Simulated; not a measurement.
# BaGaSi: single points about a listed cell

How do energy, forces, pressure and gap of BaGaSi change under further strains and shifts, swapped elements, distortions that keep the symmetry, other functionals? Each case is one self-consistent run.

Method: DFT PBEsol, scalar-relativistic, plane waves, PAW.

2 further runs of the same task are left out: 2 that didn't finish.

### 1 The structure to begin with

It takes space group P-6m2 (No. 187, hexagonal). Conventional cell: a = 4.238 Å, b = 4.238 Å, c = 5.182 Å, α = 90.00°, β = 90.00°, γ = 120.00°. Ba (site symmetry -6m2) has 6 Ga at 3.56 Å and 6 Si at 3.56 Å as nearest neighbours. Around Ga (site symmetry -6m2) lie 3 Si at 2.45 Å. Si (site symmetry -6m2) is surrounded by 3 Ga at 2.45 Å.

Coordinates:

```xyz
3
Lattice="4.2378 0.0000 0.0000 -2.1189 3.6700 0.0000 0.0000 0.0000 5.1821" Properties=species:S:1:pos:R:3 pbc="T T T"
Ba    0.0000    0.0000    0.0000
Ga    0.0000    2.4467    2.5911
Si    2.1189    1.2233    2.5911
```

The structure comes from the Materials Project (structure only).

### 2 Functional and cell changed: PBE

What differs from the listed cell: strain xx, yy, zz, yz, xz, xy = +3.6, +3.6, +3.6, +0.0, +0.0, +0.0 %.

input.yaml

```yaml
crystal:
  lattice:
    - [4.389047079, 0.0, 0.0]
    - [-2.1945235395, 3.8010262688, 0.0]
    - [0.0, 0.0, 5.3670903487]
  atoms:
    - { symbol: Ba, position: [0.0, 0.0, 0.0] }
    - { symbol: Ga, position: [0.3333333333, 0.6666666667, 0.5] }
    - { symbol: Si, position: [0.6666666667, 0.3333333333, 0.5] }
basis:
  ecutwfc: 420
kpoints:
  mp_grid: { grid: [12, 12, 8] }
hamiltonian:
  xc: pbe
scf:
  occupations: { method: gaussian, width: 0.1 }
output:
  forces: true
  stress: true
  eigenvalues: true
```

Launch:

```
$ dft run input.yaml --threads 1 --pin off --max-ram 1331MiB --backend cpu --events-out ev --progress --plain --runs-dir out
```

The log of the run (excerpt; [...] marks lines left out):

```text
Warning: RAYON_NUM_THREADS=1 ignored (pool sized by the plan → 1); use --threads N
[...]
Pseudopotentials: kind: paw
Pseudopotential: Ba, paw, valence charge 10, recommended cutoff 420 eV (normal), Ba.paw
Pseudopotential: Ga, paw, valence charge 13, recommended cutoff 420 eV (normal), Ga.paw
Pseudopotential: Si, paw, valence charge 4, recommended cutoff 420 eV (normal), Si.paw
Functional definition: PBE
[...]
Crystal: 3 atoms, lattice volume = 89.539 Å³
Basis set: ecut = 420 eV, 1751 PW (Γ), exchange–correlation on 60×60×72 points (8 copies of the dense FFT grid, shifted against one another)
Bands: 18, of which v1, the nominal top of the filled ones, is band 14 counted from 1 (13 counted from 0)
Symmetry: 12 space group operations
Space group: P-6m2 (ITA 187), of the structure as read, at distance tolerance 4.5e-5 Å
k-points: 95 of 1152 (time reversal used)
[...]
SCF iter   1: F=—  HF=-10369.668225 eV  |F-HF|=—  |Δ(HF+E_count)|=         —  Δρ=2.75e-3  dr2=3.12e-2  ethr=1.77e-3  ⟨swp⟩=7.2  Hψ=10283  notcnv=0
[...]
SCF iter   8: F=-10369.658438 eV  HF=-10369.658438 eV  |F-HF|=8.06e-9  |Δ(HF+E_count)|=   1.23e-7  Δρ=3.23e-6  dr2=1.30e-8  ethr=3.70e-10  ⟨swp⟩=6.3  Hψ=8826  notcnv=0
[...]
SCF converged after 8 iterations
Free energy (F): -10369.658438 eV
[...]
E sigma→0 (E₀):  -10369.655370 eV
Entropy (-TS):   -0.006136 eV (-2.045 meV/atom)
Fermi energy:    7.623955 eV
[...]
--- Forces (eV/Å), atoms counted from 1 ---
  atom   1  Ba     0.00000000     0.00000000     0.00000000
  atom   2  Ga     0.00000000    -0.00000000    -0.00000000
  atom   3  Si    -0.00000000     0.00000000     0.00000000
[...]
--- Stress (GPa, compression-positive) ---
       -3.615012       0.000000      -0.000000
        0.000000      -3.615012       0.000000
       -0.000000       0.000000      -3.805192
  P = ⅓ Tr σ = -3.6784 GPa (-36.784 kbar)
--- Band table (eV; the first three rows and the last of 95) ---
  k-point 0: bands = ["-20.5289", "-7.2245", "-7.2245", "-7.2173", "-7.1755", "-7.1755", "-5.8035", "-5.5403", "-5.5403", "-1.9208", "5.9594", "6.5777", "6.5777", "7.0239", "7.3167", "10.3256", "10.3256", "11.0477"]
[...]
```

It took 8.2 s on 1 thread of an x86-64 CPU, shared host; peak memory 0.45 GiB.

### 3 A further run, with the input changed

input.yaml: that of step 2 with these lines changed.

```diff
@@ -15,7 +15,9 @@
   xc: pbe
+  hubbard: { sites: [{ species: Ga, l: p, u_eff: 20.0 }] }
 scf:
   occupations: { method: gaussian, width: 0.1 }
+  max_iter: 60
 output:
   forces: true
+  eigenvalues: true
   stress: true
-  eigenvalues: true
```

Launch:

```
$ dft run input.yaml --threads 1 --pin off --max-ram 1331MiB --backend cpu --events-out ev --progress --plain --runs-dir out
```

The log of the run (excerpt; [...] marks lines left out):

```text
Warning: RAYON_NUM_THREADS=1 ignored (pool sized by the plan → 1); use --threads N
Ba: projections on atomic orbitals take those of the free atom [Kr 4d10] 5s2 5p6 6s2, of charge +0.00 (hamiltonian.pseudopotentials.projection_atoms); the dataset's partial waves leave at most 9.7e-6 of an orbital's norm unspanned inside its sphere
Ga: projections on atomic orbitals take those of the free atom [Ar] 3d10 4s2 4p1, of charge +0.00 (hamiltonian.pseudopotentials.projection_atoms); the dataset's partial waves leave at most 1.1e-6 of an orbital's norm unspanned inside its sphere
Si: projections on atomic orbitals take those of the free atom [Ne] 3s2 3p2, of charge +0.00 (hamiltonian.pseudopotentials.projection_atoms); the dataset's partial waves leave at most 6.1e-8 of an orbital's norm unspanned inside its sphere
[...]
[... 1 set-up line as earlier in the session ...]
[...]
SCF iter  10: F=-10357.721906 eV  HF=-10357.721906 eV  |F-HF|=1.06e-8  |Δ(HF+E_count)|=   9.37e-8  Δρ=4.28e-6  dr2=1.80e-8  ethr=3.70e-10  ⟨swp⟩=10.8  Hψ=11152  notcnv=0
[...]
SCF converged after 10 iterations
Free energy (F): -10357.721906 eV
[...]
E sigma→0 (E₀):  -10357.717443 eV
Entropy (-TS):   -0.008924 eV (-2.975 meV/atom)
Fermi energy:    9.015131 eV
[...]
--- Forces (eV/Å), atoms counted from 1 ---
  atom   1  Ba     0.00000000    -0.00000000    -0.00000000
  atom   2  Ga     0.00000000    -0.00000000     0.00000000
  atom   3  Si     0.00000000     0.00000000     0.00000000
[...]
--- Stress (GPa, compression-positive) ---
       10.366349       0.000000      -0.000000
        0.000000      10.366349       0.000000
       -0.000000       0.000000       0.056147
  P = ⅓ Tr σ = 6.9296 GPa (69.296 kbar)
--- Band table (eV; the first three rows and the last of 95) ---
  k-point 0: bands = ["-20.1202", "-9.0597", "-8.9947", "-8.9947", "-8.9045", "-8.9045", "-5.2563", "-5.1550", "-5.1550", "-1.9513", "7.0327", "7.4158", "7.9654", "7.9654", "8.5908", "11.1725", "11.1725", "11.6271"]
[...]
Occupation matrices written to <dir>
```

Run time: 14 s. Hardware: 1 thread of an x86-64 CPU, shared host; peak memory 0.52 GiB.

### 4 A look at that input

The run converged and reported no error, with warnings (filled band counts differ across k points). Convergence says nothing about whether the input makes sense.

In the input, hamiltonian.hubbard.sites is [{species: Ga, l: p, u_eff: 20.0}]. The U is far outside the few eV that correlated shells need; it reshapes the shell's occupations.

To undo it: delete hamiltonian.hubbard.sites.

```
    run     ending                                        energy change  pressure (GPa)  gap (eV)  force (eV/Å)  cycles   time
 step 2  converged                                                    0            -3.7      0.00          0.00       8  8.2 s
altered  converged  +3.98 eV/atom (U changed: no physical gain or loss)             6.9      0.00          0.00      10   14 s
```

Changing the Hubbard U moves the energy by +3.98 eV/atom, and the pressure goes from -3.7 to 6.9 GPa. The U term adds an energy of its own, so the shift says nothing about which run is better. Cost: 10 SCF cycles against 8, 14 s against 8.2 s.

### 5 A change within the space group

Against the listed cell: strain xx, yy, zz, yz, xz, xy = +1.0, +1.0, +10.0, +0.0, +0.0, +0.0 %.

input.yaml: that of step 2 with these lines changed.

```diff
@@ -2,5 +2,5 @@
   lattice:
-    - [4.389047079, 0.0, 0.0]
-    - [-2.1945235395, 3.8010262688, 0.0]
-    - [0.0, 0.0, 5.3670903487]
+    - [4.281195069, 0.0, 0.0]
+    - [-2.1405975345, 3.7076236884, 0.0]
+    - [0.0, 0.0, 5.7015974715]
   atoms:
@@ -14,3 +14,3 @@
 hamiltonian:
-  xc: pbe
+  xc: pbesol
 scf:
@@ -21 +21,5 @@
   eigenvalues: true
+  write_density: true
+  write_potential: true
+  elf: true
+  volumetric_format: npy
```

Launch:

```
$ dft run input.yaml --threads 1 --pin off --max-ram 1331MiB --backend cpu --events-out ev --progress --plain --runs-dir out
```

The log of the run (excerpt; [...] marks lines left out):

```text
Warning: RAYON_NUM_THREADS=1 ignored (pool sized by the plan → 1); use --threads N
[...]
[... 4 set-up lines as earlier in the session ...]
Functional definition: PBEsol
[...]
Crystal: 3 atoms, lattice volume = 90.502 Å³
Basis set: ecut = 420 eV, 1753 PW (Γ), exchange–correlation on 60×60×80 points (8 copies of the dense FFT grid, shifted against one another)
Bands: 18, of which v1, the nominal top of the filled ones, is band 14 counted from 1 (13 counted from 0)
[... 2 set-up lines as earlier in the session ...]
k-points: 95 of 1152 (time reversal used)
[...]
SCF iter   8: F=-10228.491330 eV  HF=-10228.491330 eV  |F-HF|=4.01e-9  |Δ(HF+E_count)|=   4.12e-8  Δρ=3.40e-6  dr2=1.63e-8  ethr=3.70e-10  ⟨swp⟩=10.1  Hψ=13370  notcnv=0
[...]
SCF converged after 8 iterations
Free energy (F): -10228.491330 eV
[...]
E sigma→0 (E₀):  -10228.487331 eV
Entropy (-TS):   -0.007999 eV (-2.666 meV/atom)
Fermi energy:    7.422893 eV
[...]
--- Forces (eV/Å), atoms counted from 1 ---
  atom   1  Ba     0.00000000    -0.00000000     0.00000000
  atom   2  Ga     0.00000000     0.00000000     0.00000000
  atom   3  Si    -0.00000000    -0.00000000     0.00000000
[...]
--- Stress (GPa, compression-positive) ---
       -3.724615       0.000000       0.000000
        0.000000      -3.724615       0.000000
        0.000000       0.000000      -7.882316
  P = ⅓ Tr σ = -5.1105 GPa (-51.105 kbar)
--- Band table (eV; the first three rows and the last of 95) ---
  k-point 0: bands = ["-20.8801", "-7.3586", "-7.3567", "-7.3567", "-7.3017", "-7.3017", "-6.1056", "-5.8147", "-5.8147", "-2.2435", "5.4626", "6.6522", "6.6522", "6.7123", "7.4893", "10.2887", "10.2887", "10.5790"]
[...]
```

It took 9.9 s on 1 thread of an x86-64 CPU, shared host; peak memory 0.45 GiB.

Density in a lattice plane of the grid's cell (edges 4.28 and 4.28 Å, at 0.500 of the third edge), which holds Ga and Si.

Values in e/Å³, 12 rows by 12 columns:
```
 0.04  0.05  0.09  0.18  0.33  0.50  0.50  0.33  0.18  0.09  0.05  0.04
 0.06  0.09  0.18  0.42  1.13  1.89  0.99  0.39  0.17  0.09  0.06  0.05
 0.11  0.18  0.42  2.44 13.28 11.82  1.58  0.41  0.18  0.12  0.10  0.10
 0.22  0.33  1.13 13.28 39.18 12.84  0.97  0.33  0.22  0.19  0.18  0.19
 0.35  0.50  1.89 11.82 12.84  1.99  0.51  0.35  0.32  0.30  0.31  0.32
 0.41  0.50  0.99  1.58  0.97  0.51  0.41  0.44  0.39  0.33  0.39  0.44
 0.35  0.33  0.39  0.41  0.33  0.35  0.44  0.39  0.19  0.19  0.39  0.43
 0.22  0.18  0.17  0.18  0.22  0.32  0.39  0.19  0.07  0.19  0.38  0.32
 0.12  0.09  0.09  0.12  0.19  0.30  0.33  0.19  0.19  0.30  0.30  0.19
 0.06  0.05  0.06  0.10  0.18  0.31  0.39  0.39  0.38  0.30  0.18  0.10
 0.04  0.04  0.05  0.10  0.19  0.32  0.44  0.43  0.32  0.19  0.10  0.05
 0.03  0.04  0.06  0.11  0.22  0.35  0.41  0.35  0.22  0.12  0.06  0.04
```
Columns run along the first of these edges and rows up along the second, over one cell in 12 and 12 even steps from the bottom left corner. Atoms in the plane (fractional): Ga at (0.33, 0.67), Si at (0.67, 0.33).

ELF in the same plane.

Values, 12 rows by 12 columns:
```
0.06 0.12 0.25 0.37 0.37 0.37 0.37 0.38 0.38 0.25 0.12 0.06
0.17 0.25 0.30 0.28 0.22 0.17 0.24 0.28 0.31 0.26 0.17 0.14
0.38 0.37 0.28 0.17 0.05 0.04 0.18 0.28 0.39 0.38 0.33 0.33
0.60 0.37 0.22 0.05 0.19 0.03 0.23 0.39 0.59 0.58 0.53 0.58
0.71 0.37 0.17 0.04 0.03 0.17 0.37 0.70 0.76 0.65 0.65 0.77
0.74 0.37 0.24 0.18 0.23 0.37 0.74 0.85 0.66 0.45 0.66 0.85
0.71 0.38 0.28 0.28 0.39 0.70 0.85 0.65 0.35 0.34 0.65 0.85
0.60 0.38 0.31 0.39 0.59 0.76 0.66 0.35 0.47 0.36 0.65 0.76
0.38 0.25 0.26 0.38 0.58 0.65 0.45 0.34 0.36 0.44 0.64 0.58
0.17 0.12 0.17 0.33 0.53 0.65 0.66 0.65 0.65 0.64 0.52 0.33
0.06 0.06 0.14 0.33 0.58 0.77 0.85 0.85 0.76 0.58 0.33 0.14
0.04 0.06 0.17 0.38 0.60 0.71 0.74 0.71 0.60 0.38 0.17 0.06
```
Columns run along the first of these edges and rows up along the second, over one cell in 12 and 12 even steps from the bottom left corner. Atoms in the plane (fractional): Ga at (0.33, 0.67), Si at (0.67, 0.33).

Both are smooth fields of the valence electrons: close to the nuclei they are not physical.

The highest ELF values outside the cores: 0.86 on the Si–Ga line, 0.9 Å from Si; 0.81 beside Si, off the lines to its neighbours, 1.1 Å from Si; 0.53 beside Ga, off the lines to its neighbours, 1.7 Å from Ga.

(Continued in part 2 of 2.)
